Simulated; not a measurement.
# K3Na: single points about a listed cell

How do energy, forces, pressure and gap of K3Na change under moves of single atoms, further strains and shifts, other functionals? Each case is one self-consistent run.

Computed with an electronic-structure code (DFT PBEsol, scalar-relativistic, plane waves, PAW, unless a step's input says otherwise).

## Step 1: The structure to begin with

It takes space group Pm-3m (No. 221, cubic). Conventional cell: a = 6.369 Å, b = 6.369 Å, c = 6.369 Å, α = 90.00°, β = 90.00°, γ = 90.00°.

As a file:

```
CELL_PARAMETERS angstrom
6.36932 0.00000 0.00000
0.00000 6.36932 0.00000
0.00000 0.00000 6.36932
ATOMIC_POSITIONS crystal
K 0.00000 0.50000 0.50000
K 0.50000 0.00000 0.50000
K 0.50000 0.50000 0.00000
Na 0.00000 0.00000 0.00000
```

The structure comes from the Materials Project (structure only).

## Step 2: A distortion of lower symmetry

Against the listed cell: strain xx, yy, zz, yz, xz, xy = +0.1, +0.1, +0.1, -6.0, -3.1, -3.1 %; atoms moved by 0.06 Å root mean square, at most 0.09 Å.

Contents of input.yaml:

```yaml
crystal:
  lattice:
    - [6.3740364391, -0.1946465152, -0.1946465152]
    - [-0.1946465152, 6.3769663278, -0.3821593884]
    - [-0.1946465152, -0.3821593884, 6.3769663278]
  atoms:
    - { symbol: K, position: [-0.0010515302, 0.5098786746, 0.5098786746] }
    - { symbol: K, position: [0.4989455203, -0.0026402198, 0.4919051243] }
    - { symbol: K, position: [0.4989455203, 0.4919051243, -0.0026402198] }
    - { symbol: Na, position: [0.0031604897, 0.0008564209, 0.0008564209] }
basis:
  ecutwfc: 420
kpoints:
  mp_grid: { grid: [6, 6, 6] }
hamiltonian:
  xc: pbesol
scf:
  occupations: { method: gaussian, width: 0.1 }
output:
  forces: true
  stress: true
  eigenvalues: true
```

The program printed, shortened:

```text
Warning: RAYON_NUM_THREADS=1 ignored (pool sized by the plan → 1); use --threads N
[...]
Pseudopotentials: kind: paw
Pseudopotential: K, paw, valence charge 9, recommended cutoff 420 eV (normal), K.paw
Pseudopotential: Na, paw, valence charge 9, recommended cutoff 420 eV (normal), Na.paw
Functional definition: PBEsol
[...]
Crystal: 4 atoms, lattice volume = 257.762 Å³
Basis set: ecut = 420 eV, 5067 PW (Γ), exchange–correlation on 90×90×90 points (8 copies of the dense FFT grid, shifted against one another)
Bands: 22, of which v1, the nominal top of the filled ones, is band 18 counted from 1 (17 counted from 0)
Symmetry: 2 space group operations
Space group: Cm (ITA 8), of the structure as read, at distance tolerance 6.4e-5 Å
k-points: 68 of 216 (time reversal used)
[...]
SCF iter   1: F=—  HF=-6023.840736 eV  |F-HF|=—  |Δ(HF+E_count)|=         —  Δρ=1.24e-3  dr2=3.10e-3  ethr=1.77e-3  ⟨swp⟩=6.4  Hψ=7919  notcnv=0
[...]
SCF iter   7: F=-6023.839676 eV  HF=-6023.839676 eV  |F-HF|=3.48e-9  |Δ(HF+E_count)|=   5.86e-8  Δρ=1.13e-6  dr2=1.03e-8  ethr=2.78e-10  ⟨swp⟩=5.8  Hψ=5484  notcnv=0
[...]
SCF converged after 7 iterations
Free energy (F): -6023.839676 eV
[...]
E sigma→0 (E₀):  -6023.833424 eV
Entropy (-TS):   -0.012504 eV (-3.126 meV/atom)
Fermi energy:    1.688968 eV
[...]
--- Forces (eV/Å), atoms counted from 1 ---
  atom   1  K     -0.00253089    -0.02847255    -0.02847255
  atom   2  K      0.00905120     0.01263845     0.00814231
  atom   3  K      0.00905120     0.00814231     0.01263845
  atom   4  Na    -0.01557098     0.00769139     0.00769139
[...]
--- Stress (GPa, compression-positive) ---
       -0.184759       0.154855       0.154855
        0.154855      -0.146247       0.331069
        0.154855       0.331069      -0.146247
  P = ⅓ Tr σ = -0.1591 GPa (-1.591 kbar)
--- Band table (eV; the first three rows and the last of 68) ---
  k-point 0: bands = ["-51.3061", "-30.2693", "-30.2621", "-30.2566", "-23.3918", "-23.3856", "-23.3845", "-13.8848", "-13.8607", "-13.8237", "-13.8141", "-13.7941", "-13.7869", "-13.7789", "-13.7787", "-13.7773", "-0.6426", "2.3628", "3.0230", "3.0408", "3.1385", "3.1784"]
[...]
```

Wall time 52 s (1 thread of an Arm CPU, shared host); peak memory 0.56 GiB.

## Step 3: A single atom displaced

Against the listed cell: atom 4 (Na) moved by 0.09 Å.

Contents of input.yaml:

```yaml
crystal:
  lattice:
    - [6.36932314, 0.0, 0.0]
    - [0.0, 6.36932314, 0.0]
    - [0.0, 0.0, 6.36932314]
  atoms:
    - { symbol: K, position: [0.0, 0.5, 0.5] }
    - { symbol: K, position: [0.5, 0.0, 0.5] }
    - { symbol: K, position: [0.5, 0.5, 0.0] }
    - { symbol: Na, position: [0.0132886962, 0.0044949831, -0.0016909175] }
basis:
  ecutwfc: 420
kpoints:
  mp_grid: { grid: [6, 6, 6] }
hamiltonian:
  xc: pbesol
scf:
  occupations: { method: gaussian, width: 0.1 }
output:
  forces: true
  stress: true
  eigenvalues: true
```

The program printed, shortened:

```text
Warning: RAYON_NUM_THREADS=1 ignored (pool sized by the plan → 1); use --threads N
[...]
Pseudopotentials: kind: paw
Pseudopotential: K, paw, valence charge 9, recommended cutoff 420 eV (normal), K.paw
Pseudopotential: Na, paw, valence charge 9, recommended cutoff 420 eV (normal), Na.paw
Functional definition: PBEsol
[...]
Crystal: 4 atoms, lattice volume = 258.392 Å³
Basis set: ecut = 420 eV, 5041 PW (Γ), exchange–correlation on 90×90×90 points (8 copies of the dense FFT grid, shifted against one another)
Bands: 22, of which v1, the nominal top of the filled ones, is band 18 counted from 1 (17 counted from 0)
Symmetry: 1 space group operations
Space group: P1 (ITA 1), of the structure as read, at distance tolerance 6.4e-5 Å
k-points: 112 of 216 (time reversal used)
[...]
SCF iter   1: F=—  HF=-6023.892569 eV  |F-HF|=—  |Δ(HF+E_count)|=         —  Δρ=1.23e-3  dr2=3.47e-3  ethr=1.77e-3  ⟨swp⟩=6.3  Hψ=12979  notcnv=0
[...]
SCF iter   7: F=-6023.891440 eV  HF=-6023.891440 eV  |F-HF|=2.71e-9  |Δ(HF+E_count)|=   6.11e-8  Δρ=1.16e-6  dr2=9.46e-9  ethr=2.78e-10  ⟨swp⟩=5.5  Hψ=8962  notcnv=0
[...]
SCF converged after 7 iterations
Free energy (F): -6023.891440 eV
[...]
E sigma→0 (E₀):  -6023.885563 eV
Entropy (-TS):   -0.011754 eV (-2.938 meV/atom)
Fermi energy:    1.653427 eV
[...]
--- Forces (eV/Å), atoms counted from 1 ---
  atom   1  K      0.00261991     0.00399197    -0.00150343
  atom   2  K      0.01184200     0.00087684    -0.00152427
  atom   3  K      0.01186007     0.00405342    -0.00032937
  atom   4  Na    -0.02631551    -0.00891981     0.00335621
[...]
--- Stress (GPa, compression-positive) ---
       -0.200305       0.000801      -0.000301
        0.000801      -0.200499      -0.000101
       -0.000301      -0.000101      -0.200522
  P = ⅓ Tr σ = -0.2004 GPa (-2.004 kbar)
--- Band table (eV; the first three rows and the last of 112) ---
[... band rows left out ...]
[...]
```

It took 85 s on 1 thread of an Arm CPU, shared host; peak memory 0.72 GiB.

## Step 4: A distortion of lower symmetry

What differs from the listed cell: strain xx, yy, zz, yz, xz, xy = -3.1, -3.1, -3.1, +2.0, +2.0, -2.0 %; atoms moved by 0.06 Å root mean square, at most 0.10 Å.

Contents of input.yaml:

```yaml
crystal:
  lattice:
    - [6.168944234, -0.1273864628, 0.1273864628]
    - [-0.1273864628, 6.168944234, 0.1273864628]
    - [0.1273864628, 0.1273864628, 6.168944234]
  atoms:
    - { symbol: K, position: [-0.0007582362, 0.4962545205, 0.5045882366] }
    - { symbol: K, position: [0.4954117634, -0.0007582362, 0.5037454795] }
    - { symbol: K, position: [0.4962545205, 0.4954117634, 0.0007582362] }
    - { symbol: Na, position: [0.0090919523, 0.0090919523, -0.0090919523] }
basis:
  ecutwfc: 420
kpoints:
  mp_grid: { grid: [6, 6, 6] }
hamiltonian:
  xc: pbesol
scf:
  occupations: { method: gaussian, width: 0.1 }
output:
  forces: true
  stress: true
  eigenvalues: true
  populations: true
```

The program printed, shortened:

```text
Warning: RAYON_NUM_THREADS=1 ignored (pool sized by the plan → 1); use --threads N
[...]
Pseudopotentials: kind: paw
Pseudopotential: K, paw, valence charge 9, recommended cutoff 420 eV (normal), K.paw
Pseudopotential: Na, paw, valence charge 9, recommended cutoff 420 eV (normal), Na.paw
Functional definition: PBEsol
[...]
Crystal: 4 atoms, lattice volume = 234.460 Å³
Basis set: ecut = 420 eV, 4601 PW (Γ), exchange–correlation on 90×90×90 points (8 copies of the dense FFT grid, shifted against one another)
Bands: 22, of which v1, the nominal top of the filled ones, is band 18 counted from 1 (17 counted from 0)
Symmetry: 3 space group operations
Space group: R3 (ITA 146), of the structure as read, at distance tolerance 6.2e-5 Å
k-points: 40 of 216 (time reversal used)
[...]
SCF converged after 6 iterations
Free energy (F): -6023.875599 eV
[...]
E sigma→0 (E₀):  -6023.869918 eV
Entropy (-TS):   -0.011361 eV (-2.840 meV/atom)
Fermi energy:    2.071056 eV
[...]
--- Forces (eV/Å), atoms counted from 1 ---
  atom   1  K     -0.01402559     0.02563329    -0.02834956
  atom   2  K      0.02834956    -0.01402559    -0.02563329
  atom   3  K      0.02563329     0.02834956     0.01402559
  atom   4  Na    -0.03995483    -0.03995483     0.03995483
[...]
--- Stress (GPa, compression-positive) ---
        0.228462       0.145382      -0.145382
        0.145382       0.228462      -0.145382
       -0.145382      -0.145382       0.228462
  P = ⅓ Tr σ = 0.2285 GPa (2.285 kbar)
--- Band table (eV; the first three rows and the last of 40) ---
[... band rows left out ...]
[...]
--- Löwdin populations: 4 sites ---
  site symbol       q [e]
     0      K      8.9128
     1      K      8.9128
     2      K      8.9128
     3     Na      9.1372
  spilling = 0.003454 (of n_electrons = 36.000000)
```

It took 36 s on 1 thread of an Arm CPU, shared host; peak memory 0.45 GiB.

By site:

| atom | Löwdin electrons |
| --- | --- |
| K1 | 8.91 |
| K2 | 8.91 |
| K3 | 8.91 |
| Na4 | 9.14 |

## Step 5: A distortion that keeps the symmetry

The change: strain xx, yy, zz, yz, xz, xy = +2.1, +2.1, +2.1, +0.0, +0.0, +0.0 %.

Contents of input.yaml:

```yaml
crystal:
  lattice:
    - [6.5022509139, 0.0, 0.0]
    - [0.0, 6.5022509139, 0.0]
    - [0.0, 0.0, 6.5022509139]
  atoms:
    - { symbol: K, position: [0.0, 0.5, 0.5] }
    - { symbol: K, position: [0.5, 0.0, 0.5] }
    - { symbol: K, position: [0.5, 0.5, 0.0] }
    - { symbol: Na, position: [0.0, 0.0, 0.0] }
basis:
  ecutwfc: 420
kpoints:
  mp_grid: { grid: [8, 8, 8] }
hamiltonian:
  xc: pbesol
scf:
  occupations: { method: gaussian, width: 0.1 }
output:
  forces: true
  stress: true
  eigenvalues: true
  populations: true
```

The program printed, shortened:

```text
Warning: RAYON_NUM_THREADS=1 ignored (pool sized by the plan → 1); use --threads N
[...]
Pseudopotentials: kind: paw
Pseudopotential: K, paw, valence charge 9, recommended cutoff 420 eV (normal), K.paw
Pseudopotential: Na, paw, valence charge 9, recommended cutoff 420 eV (normal), Na.paw
Functional definition: PBEsol
[...]
Crystal: 4 atoms, lattice volume = 274.910 Å³
Basis set: ecut = 420 eV, 5449 PW (Γ), exchange–correlation on 90×90×90 points (8 copies of the dense FFT grid, shifted against one another)
Bands: 22, of which v1, the nominal top of the filled ones, is band 18 counted from 1 (17 counted from 0)
Symmetry: 48 space group operations
Space group: Pm-3m (ITA 221), of the structure as read, at distance tolerance 6.5e-5 Å
k-points: 35 of 512
[...]
SCF iter   1: F=—  HF=-6023.852205 eV  |F-HF|=—  |Δ(HF+E_count)|=         —  Δρ=1.21e-3  dr2=4.31e-3  ethr=1.77e-3  ⟨swp⟩=6.6  Hψ=4086  notcnv=0
[...]
SCF converged after 7 iterations
Free energy (F): -6023.850988 eV
[...]
E sigma→0 (E₀):  -6023.843556 eV
Entropy (-TS):   -0.014865 eV (-3.716 meV/atom)
Fermi energy:    1.427908 eV
[...]
--- Forces (eV/Å), atoms counted from 1 ---
  atom   1  K      0.00000000     0.00000000     0.00000000
  atom   2  K      0.00000000    -0.00000000     0.00000000
  atom   3  K      0.00000000     0.00000000    -0.00000000
  atom   4  Na    -0.00000000     0.00000000     0.00000000
[...]
--- Stress (GPa, compression-positive) ---
       -0.395537       0.000000       0.000000
        0.000000      -0.395537       0.000000
        0.000000       0.000000      -0.395537
  P = ⅓ Tr σ = -0.3955 GPa (-3.955 kbar)
--- Band table (eV; the first three rows and the last of 35) ---
[... band rows left out ...]
[...]
--- Löwdin populations: 4 sites ---
  site symbol       q [e]
     0      K      8.9050
     1      K      8.9050
     2      K      8.9050
     3     Na      9.1499
  spilling = 0.003754 (of n_electrons = 36.000000)
```

It took 25 s on 1 thread of an Arm CPU, shared host; peak memory 0.48 GiB.

Per atom:

| atom | Löwdin electrons |
| --- | --- |
| K1 | 8.91 |
| K2 | 8.91 |
| K3 | 8.91 |
| Na4 | 9.15 |

## Step 6: Functional and cell changed: r2SCAN

Against the listed cell: strain xx, yy, zz, yz, xz, xy = +1.3, +1.3, +1.3, +0.0, +0.0, +0.0 %.

Contents of input.yaml:

```yaml
crystal:
  lattice:
    - [6.4542899107, 0.0, 0.0]
    - [0.0, 6.4542899107, 0.0]
    - [0.0, 0.0, 6.4542899107]
  atoms:
    - { symbol: K, position: [0.0, 0.5, 0.5] }
    - { symbol: K, position: [0.5, 0.0, 0.5] }
    - { symbol: K, position: [0.5, 0.5, 0.0] }
    - { symbol: Na, position: [0.0, 0.0, 0.0] }
basis:
  ecutwfc: 500
kpoints:
  mp_grid: { grid: [8, 8, 8] }
hamiltonian:
  xc: r2scan
scf:
  occupations: { method: gaussian, width: 0.1 }
output:
  forces: true
  stress: true
  eigenvalues: true
```

The program printed, shortened:

```text
Warning: RAYON_NUM_THREADS=1 ignored (pool sized by the plan → 1); use --threads N
[...]
Pseudopotentials: kind: paw
Pseudopotential: K, paw, valence charge 9, recommended cutoff 500 eV (meta_gga), K.paw
Pseudopotential: Na, paw, valence charge 9, recommended cutoff 500 eV (meta_gga), Na.paw
Functional definition: r2SCAN
[...]
Crystal: 4 atoms, lattice volume = 268.872 Å³
Basis set: ecut = 500 eV, 6859 PW (Γ), exchange–correlation on 192×192×192 points (64 copies of the dense FFT grid, shifted against one another)
Bands: 22, of which v1, the nominal top of the filled ones, is band 18 counted from 1 (17 counted from 0)
Symmetry: 48 space group operations
Space group: Pm-3m (ITA 221), of the structure as read, at distance tolerance 6.5e-5 Å
k-points: 35 of 512
[...]
SCF iter   1: F=—  HF=-6115.979564 eV  |F-HF|=—  |Δ(HF+E_count)|=         —  Δρ=3.49e-3  dr2=1.86e-2  dr2_τ=5.10e-4  ethr=1.77e-3  ⟨swp⟩=6.7  Hψ=3584  notcnv=0
[...]
SCF iter   8: F=-6115.970990 eV  HF=-6115.970990 eV  |F-HF|=1.64e-9  |Δ(HF+E_count)|=   2.33e-8  Δρ=9.22e-7  dr2=4.13e-9  dr2_τ=1.62e-10  ethr=2.78e-10  ⟨swp⟩=4.3  Hψ=2322  notcnv=0
[...]
SCF converged after 8 iterations
Free energy (F): -6115.970990 eV
[...]
E sigma→0 (E₀):  -6115.964051 eV
Entropy (-TS):   -0.013878 eV (-3.469 meV/atom)
Fermi energy:    1.604984 eV
[...]
--- Forces (eV/Å), atoms counted from 1 ---
  atom   1  K      0.00000000    -0.00000000     0.00000000
  atom   2  K     -0.00000000    -0.00000000    -0.00000000
  atom   3  K     -0.00000000    -0.00000000     0.00000000
  atom   4  Na    -0.00000000     0.00000000    -0.00000000
[...]
--- Stress (GPa, compression-positive) ---
       -0.096177       0.000000       0.000000
        0.000000      -0.096177       0.000000
        0.000000       0.000000      -0.096177
  P = ⅓ Tr σ = -0.0962 GPa (-0.962 kbar)
--- Band table (eV; the first three rows and the last of 35) ---
[... band rows left out ...]
[...]
```

Wall time 48 s (1 thread of an Arm CPU, shared host); peak memory 0.97 GiB.

## Step 7: Another functional, on a distorted cell: r2SCAN

Against the listed cell: strain xx, yy, zz, yz, xz, xy = -2.5, -2.5, -2.5, +0.0, +0.0, +0.0 %.

Edit input.yaml of step 6 so:

```diff
@@ -2,5 +2,5 @@
   lattice:
-    - [6.4542899107, 0.0, 0.0]
-    - [0.0, 6.4542899107, 0.0]
-    - [0.0, 0.0, 6.4542899107]
+    - [6.2126377908, 0.0, 0.0]
+    - [0.0, 6.2126377908, 0.0]
+    - [0.0, 0.0, 6.2126377908]
   atoms:
@@ -22 +22,2 @@
   eigenvalues: true
+  populations: true
```

The program printed, shortened:

```text
Warning: RAYON_NUM_THREADS=1 ignored (pool sized by the plan → 1); use --threads N
[...]
Pseudopotentials: kind: paw
Pseudopotential: K, paw, valence charge 9, recommended cutoff 500 eV (meta_gga), K.paw
Pseudopotential: Na, paw, valence charge 9, recommended cutoff 500 eV (meta_gga), Na.paw
Functional definition: r2SCAN
[...]
Crystal: 4 atoms, lattice volume = 239.788 Å³
Basis set: ecut = 500 eV, 6043 PW (Γ), exchange–correlation on 192×192×192 points (64 copies of the dense FFT grid, shifted against one another)
Bands: 22, of which v1, the nominal top of the filled ones, is band 18 counted from 1 (17 counted from 0)
Symmetry: 48 space group operations
Space group: Pm-3m (ITA 221), of the structure as read, at distance tolerance 6.2e-5 Å
k-points: 35 of 512
[...]
SCF converged after 8 iterations
Free energy (F): -6115.946040 eV
[...]
E sigma→0 (E₀):  -6115.939415 eV
Entropy (-TS):   -0.013248 eV (-3.312 meV/atom)
Fermi energy:    2.082712 eV
[...]
--- Forces (eV/Å), atoms counted from 1 ---
  atom   1  K      0.00000000    -0.00000000    -0.00000000
  atom   2  K      0.00000000    -0.00000000    -0.00000000
  atom   3  K      0.00000000    -0.00000000    -0.00000000
  atom   4  Na    -0.00000000     0.00000000     0.00000000
[...]
--- Stress (GPa, compression-positive) ---
        0.414918      -0.000000       0.000000
       -0.000000       0.414918       0.000000
        0.000000       0.000000       0.414918
  P = ⅓ Tr σ = 0.4149 GPa (4.149 kbar)
--- Band table (eV; the first three rows and the last of 35) ---
[... band rows left out ...]
[...]
--- Löwdin populations: 4 sites ---
  site symbol       q [e]
     0      K      8.8939
     1      K      8.8939
     2      K      8.8939
     3     Na      9.1575
  spilling = 0.004467 (of n_electrons = 36.000000)
```

It took 54 s on 1 thread of an Arm CPU, shared host; peak memory 0.95 GiB.

By site:

| atom | Löwdin electrons |
| --- | --- |
| K1 | 8.89 |
| K2 | 8.89 |
| K3 | 8.89 |
| Na4 | 9.16 |

The Löwdin counts miss 0.16 of the 36 electrons, which the atomic orbitals do not span, so they are no charges.

## Step 8: Summary of results

| step | case | energy (meV/atom) | pressure (GPa) | largest force (eV/Å) | gap on the mesh (eV) |
| --- | --- | --- | --- | --- | --- |
| 2 | a distortion of lower symmetry | +0.0 | -0.2 | 0.04 | 0.00 |
| 3 | a single atom displaced | -13.0 | -0.2 | 0.03 | 0.00 |
| 4 | a distortion of lower symmetry | -9.1 | 0.2 | 0.07 | 0.00 |
| 5 | a distortion that keeps the symmetry | -2.5* | -0.4 | 0.00 | 0.00 |
| 6 | functional and cell changed: r2SCAN | n/a | -0.1 | 0.00 | 0.00 |
| 7 | another functional, on a distorted cell: r2SCAN | n/a | 0.4 | 0.00 | 0.00 |

Energies are counted from step 2, with the smearing taken to zero; a star marks another k mesh, which can shift energies by itself, so starred rows don't rank against the others. Other atoms or functionals have another zero of energy (n/a). A gap of 0.00 means none on the mesh at this level.

What this shows: Among the distorted cells of the listed formula and level the largest force, 0.07 eV/Å, acts on Na4 in step 4. The pressure is 0.2 GPa in the smallest cell and -0.4 GPa in the largest; between them shape and moved atoms count too. The distorted cells of the listed formula and level show no gap on the mesh.
